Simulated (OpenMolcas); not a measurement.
# Pd⁴⁺ among point charges: CASSCF and CASPT2 levels and susceptibility, part 2 of 2

How does a field of 5 point charges split the states of Pd⁴⁺, and what χT follows?

OpenMolcas 26.06; ANO-RCC-VTZP, DKH2, active space 6 electrons in 5 orbitals (4d), orbitals: per spin and parity. Surroundings: 5 point charges of -1.2 e arranged as a square pyramid (C4v), 2.15 Å from the ion, with the axial distance 2.085 Å.

### 7 CASPT2: IPEA 0.25, imaginary shift 0.1 (closed shells correlated: 4s 4p)

File a.inp:

```
>>> COPY JOB001 $Project.JobIph
&CASPT2
Multistate=5 1 2 3 4 5
NoMult
Frozen=14
IPEA=0.25
Imaginary=0.1
MaxIter=60
WThr=0.0 0.3 0.05
PrWF=0.5
NoMix
>>> COPY JOB002 $Project.JobIph
&CASPT2
Multistate=45 1 2 3 4 5 6 7 8 9 10 11 12 13 14 15 16 17 18 19 20 21 22
23 24 25 26 27 28 29 30 31 32 33 34 35 36 37 38 39 40 41 42 43 44 45
NoMult
Frozen=14
IPEA=0.25
Imaginary=0.1
MaxIter=60
WThr=0.0 0.3 0.05
PrWF=0.5
NoMix
>>> COPY JOB003 $Project.JobIph
&CASPT2
Multistate=50 1 2 3 4 5 6 7 8 9 10 11 12 13 14 15 16 17 18 19 20 21 22
23 24 25 26 27 28 29 30 31 32 33 34 35 36 37 38 39 40 41 42 43 44 45 46
47 48 49 50
NoMult
Frozen=14
IPEA=0.25
Imaginary=0.1
MaxIter=60
WThr=0.0 0.3 0.05
PrWF=0.5
NoMix
```

The log of the run:

```text
Orbital specifications:
      -----------------------

      Symmetry species                           1
                                                 a
      Frozen orbitals                           14
      Inactive orbitals                          4
      Active orbitals                            5
      Secondary orbitals                        45
      Deleted orbitals                           0
      Number of basis functions                 68
Type of calculation                        SS-CASPT2
      Fock operator                              state-specific
      IPEA shift                                 0.25
      Real shift                                 0.00
      Imaginary shift                            0.10
      The input orbitals will be transformed to quasi-canonical
Reference energy:       -5044.1510347185
      E2 (Non-variational):      -0.4071939230
      Shift correction:          -0.0001040649
      E2 (Variational):          -0.4072979879
      Total energy:           -5044.5583327064
      Residual norm:              0.0000001111
      Reference weight:           0.94331
      Contributions to the CASPT2 correlation energy
      Active & Virtual Only:         -0.1130068143
      One Inactive Excited:          -0.2001922705
      Two Inactive Excited:          -0.0939948382
Reference energy:       -5044.1510347185
      E2 (Non-variational):      -0.4071952816
      Shift correction:          -0.0001040713
      E2 (Variational):          -0.4072993529
      Total energy:           -5044.5583340714
      Residual norm:              0.0000001113
      Reference weight:           0.94331
      Contributions to the CASPT2 correlation energy
      Active & Virtual Only:         -0.1130071864
      One Inactive Excited:          -0.2001932559
      Two Inactive Excited:          -0.0939948393
::    CASPT2 Root  1     Total energy:  -5044.55833271
::    CASPT2 Root  2     Total energy:  -5044.55833407
::    CASPT2 Root  3     Total energy:  -5044.55445929
::    CASPT2 Root  4     Total energy:  -5044.54685203
::    CASPT2 Root  5     Total energy:  -5044.53560117
Orbital specifications:
      -----------------------

      Symmetry species                           1
                                                 a
      Frozen orbitals                           14
      Inactive orbitals                          4
      Active orbitals                            5
      Secondary orbitals                        45
      Deleted orbitals                           0
      Number of basis functions                 68
Type of calculation                        SS-CASPT2
      Fock operator                              state-specific
      IPEA shift                                 0.25
      Real shift                                 0.00
      Imaginary shift                            0.10
      The input orbitals will be transformed to quasi-canonical
Reference energy:       -5044.0583294070
      E2 (Non-variational):      -0.4132106325
      Shift correction:          -0.0001038887
      E2 (Variational):          -0.4133145212
      Total energy:           -5044.4716439282
      Residual norm:              0.0000000276
      Reference weight:           0.94260
      Contributions to the CASPT2 correlation energy
      Active & Virtual Only:         -0.1135094804
      One Inactive Excited:          -0.2082552190
      Two Inactive Excited:          -0.0914459331
Reference energy:       -5044.0583294070
      E2 (Non-variational):      -0.4132106275
      Shift correction:          -0.0001038886
      E2 (Variational):          -0.4133145162
      Total energy:           -5044.4716439232
      Residual norm:              0.0000000276
      Reference weight:           0.94260
      Contributions to the CASPT2 correlation energy
      Active & Virtual Only:         -0.1135094749
      One Inactive Excited:          -0.2082552189
      Two Inactive Excited:          -0.0914459338
::    CASPT2 Root  1     Total energy:  -5044.47164393
::    CASPT2 Root  2     Total energy:  -5044.47164392
::    CASPT2 Root  3     Total energy:  -5044.46864284
::    CASPT2 Root  4     Total energy:  -5044.46789586
::    CASPT2 Root  5     Total energy:  -5044.46686802
::    CASPT2 Root  6     Total energy:  -5044.46686803
::    CASPT2 Root  7     Total energy:  -5044.46750301
::    CASPT2 Root  8     Total energy:  -5044.46436193
::    CASPT2 Root  9     Total energy:  -5044.46436193
::    CASPT2 Root 10     Total energy:  -5044.46338219
::    CASPT2 Root 11     Total energy:  -5044.46286675
::    CASPT2 Root 12     Total energy:  -5044.46066105
::    CASPT2 Root 13     Total energy:  -5044.46066105
::    CASPT2 Root 14     Total energy:  -5044.45800383
::    CASPT2 Root 15     Total energy:  -5044.45641993
::    CASPT2 Root 16     Total energy:  -5044.45453301
::    CASPT2 Root 17     Total energy:  -5044.45453301
::    CASPT2 Root 18     Total energy:  -5044.45405512
::    CASPT2 Root 19     Total energy:  -5044.45183630
::    CASPT2 Root 20     Total energy:  -5044.45183630
::    CASPT2 Root 21     Total energy:  -5044.44630177
::    CASPT2 Root 22     Total energy:  -5044.44674615
::    CASPT2 Root 23     Total energy:  -5044.44674615
::    CASPT2 Root 24     Total energy:  -5044.44665911
::    CASPT2 Root 25     Total energy:  -5044.44575116
::    CASPT2 Root 26     Total energy:  -5044.43898320
::    CASPT2 Root 27     Total energy:  -5044.43981297
::    CASPT2 Root 28     Total energy:  -5044.43642534
::    CASPT2 Root 29     Total energy:  -5044.43642534
::    CASPT2 Root 30     Total energy:  -5044.43773490
Orbital specifications:
      -----------------------

      Symmetry species                           1
                                                 a
      Frozen orbitals                           14
      Inactive orbitals                          4
      Active orbitals                            5
      Secondary orbitals                        45
      Deleted orbitals                           0
      Number of basis functions                 68
Type of calculation                        SS-CASPT2
      Fock operator                              state-specific
      IPEA shift                                 0.25
      Real shift                                 0.00
      Imaginary shift                            0.10
      The input orbitals will be transformed to quasi-canonical
Reference energy:       -5044.0137031244
      E2 (Non-variational):      -0.4109850129
      Shift correction:          -0.0000997325
      E2 (Variational):          -0.4110847454
      Total energy:           -5044.4247878698
      Residual norm:              0.0000005553
      Reference weight:           0.94372
      Contributions to the CASPT2 correlation energy
      Active & Virtual Only:         -0.1134223932
      One Inactive Excited:          -0.2061407960
      Two Inactive Excited:          -0.0914218237
Reference energy:       -5044.0107772086
      E2 (Non-variational):      -0.4159354509
      Shift correction:          -0.0001054877
      E2 (Variational):          -0.4160409385
      Total energy:           -5044.4268181471
      Residual norm:              0.0000008494
      Reference weight:           0.94211
      Contributions to the CASPT2 correlation energy
      Active & Virtual Only:         -0.1138574824
      One Inactive Excited:          -0.2123278623
      Two Inactive Excited:          -0.0897501061
::    CASPT2 Root  1     Total energy:  -5044.42478787
::    CASPT2 Root  2     Total energy:  -5044.42681815
::    CASPT2 Root  3     Total energy:  -5044.42681815
::    CASPT2 Root  4     Total energy:  -5044.42324872
::    CASPT2 Root  5     Total energy:  -5044.42377495
::    CASPT2 Root  6     Total energy:  -5044.42370626
::    CASPT2 Root  7     Total energy:  -5044.42276142
::    CASPT2 Root  8     Total energy:  -5044.42276142
::    CASPT2 Root  9     Total energy:  -5044.42024537
::    CASPT2 Root 10     Total energy:  -5044.41930832
::    CASPT2 Root 11     Total energy:  -5044.41711725
::    CASPT2 Root 12     Total energy:  -5044.41711725
::    CASPT2 Root 13     Total energy:  -5044.41762295
::    CASPT2 Root 14     Total energy:  -5044.40966975
::    CASPT2 Root 15     Total energy:  -5044.40661068
::    CASPT2 Root 16     Total energy:  -5044.40661069
::    CASPT2 Root 17     Total energy:  -5044.41034440
::    CASPT2 Root 18     Total energy:  -5044.40802442
::    CASPT2 Root 19     Total energy:  -5044.40634947
::    CASPT2 Root 20     Total energy:  -5044.40595197
::    CASPT2 Root 21     Total energy:  -5044.40443931
::    CASPT2 Root 22     Total energy:  -5044.40443931
::    CASPT2 Root 23     Total energy:  -5044.40270210
::    CASPT2 Root 24     Total energy:  -5044.39474383
::    CASPT2 Root 25     Total energy:  -5044.39088715
::    CASPT2 Root 26     Total energy:  -5044.39222830
::    CASPT2 Root 27     Total energy:  -5044.39222830
::    CASPT2 Root 28     Total energy:  -5044.37846349
::    CASPT2 Root 29     Total energy:  -5044.37643728
::    CASPT2 Root 30     Total energy:  -5044.37643728
```

This run took 19 s in all on 1 thread of Intel Xeon 6975P-C (Granite Rapids), shared host.

SS-CASPT2: lowest energy less the reference's lowest, -0.4073 hartree; reference weights 0.930 to 0.944.

States without spin-orbit coupling:

```tsv
state	degeneracy	E (cm-1)	free-ion L (%)
quintet	2	0	D (100)
quintet	1	850	D (100)
quintet	1	2520	D (100)
quintet	1	4989	D (100)
triplet	2	19026	H (84)
triplet	1	19685	H (79)
triplet	1	19849	H (89)
triplet	1	19935	H (67)
triplet	2	20074	H (89)
triplet	2	20624	H (75)
triplet	1	20839	H (95)
triplet	1	20953	H (84)
triplet	2	21437	P (58)
triplet	1	22020	F (59)
triplet	1	22367	P (83)
triplet	2	22782	F (47)
triplet	1	22886	F (82)
triplet	2	23373	F (79)
triplet	2	24491	G (78)
triplet	1	24510	G (62)
triplet	1	24588	F (68)
triplet	1	24709	G (99)
triplet	1	26012	G (92)
triplet	1	26194	G (69)
```

With spin-orbit coupling:

| E (cm-1) | Degeneracy | 2S+1 | g |
| --- | --- | --- | --- |
| 0 | 1 | 5 |  |
| 6 | 2 | 5 | 0.00 0.00 2.80 |
| 30 | 1 | 5 |  |
| 110 | 1 | 5 |  |
| 300 | 2 | 5 | 0.00 0.00 9.60 |
| 1830 | 1 | 5 |  |
| 2000 | 2 | 5 | 0.00 0.00 4.53 |
| 2810 | 1 | 5 |  |
| 2840 | 1 | 5 |  |
| 2870 | 1 | 5 |  |
| 2890 | 1 | 5 |  |
| 3560 | 2 | 5 | 0.00 0.00 3.09 |
| 3730 | 1 | 5 |  |
| 4010 | 2 | 5 | 0.00 0.00 5.22 |
| 4340 | 1 | 5 |  |
| 6610 | 1 | 5 |  |
| 6830 | 2 | 5 | 0.00 0.00 1.56 |
| 7280 | 1 | 5 |  |
| 7290 | 1 | 5 |  |
| 18840 | 1 | 3 |  |
| 18980 | 1 | 3 |  |
| 19010 | 2 | 3 | 0.00 0.00 1.11 |
| 19410 | 1 | 3 |  |
| 19960 | 1 | 3 |  |

Powder χT (cm³ K/mol): 2.46 at 2 K, 3.99 at 5 K, 4.42 at 10 K, 4.66 at 20 K, 4.91 at 50 K, 5.09 at 100 K, 5.17 at 150 K, 5.22 at 200 K, 5.24 at 250 K, 5.26 at 300 K.

### 8 The methods side by side

A. CASSCF
B. SS-CASPT2, IPEA 0.25, imaginary shift 0.1 (closed shells correlated: 4s 4p)

```tsv
method	ground state	first state of that spin (cm-1)	first gap with spin-orbit (cm-1)	χT at 300 K
A	quintet	quintet 694.8	16.7	5.30
B	quintet	quintet 850.3	5.8	5.26
```

### 9 What came out

What follows sums up all 2 parts.

```
                                            quantity                                                                        value
                                              method  SS-CASPT2, IPEA 0.25, imaginary shift 0.1 (closed shells correlated: 4s 4p)
                              spin-free ground state                                          quintet, 2-fold in its orbital part
first state of the same spin within the active space                                                          quintet at 850 cm⁻¹
                                        lowest level                                                                       1-fold
                                          next level                                                                     5.8 cm⁻¹
                                         χT at 300 K                                                               5.26 cm³ K/mol
                           effective moment at 300 K                                                                      6.49 μB
```

Cost by method:

```tsv
method	time of its own steps	time with the reference
A. CASSCF	21 s	21 s
B. SS-CASPT2, IPEA 0.25, imaginary shift 0.1, +4s 4p	19 s	41 s
```

Times are of one thread on a shared host.

What this shows: The spin-free ground state (quintet) comes to 100 % from free-ion D terms and keeps the highest spin of the shell. χT at 300 K is 5.26, against 3.01 cm³ K/mol for the spin alone, so orbital moment adds to it. An active space of the d shell alone favours high spin; real ions in strong fields can be low spin. The field of point charges can differ much from that of real complexes. With metal d orbitals alone active, the gaps between spin states are rough; where two lie within a few thousand cm-1, their order is open. This is an electrostatic model: the charges have no orbitals.
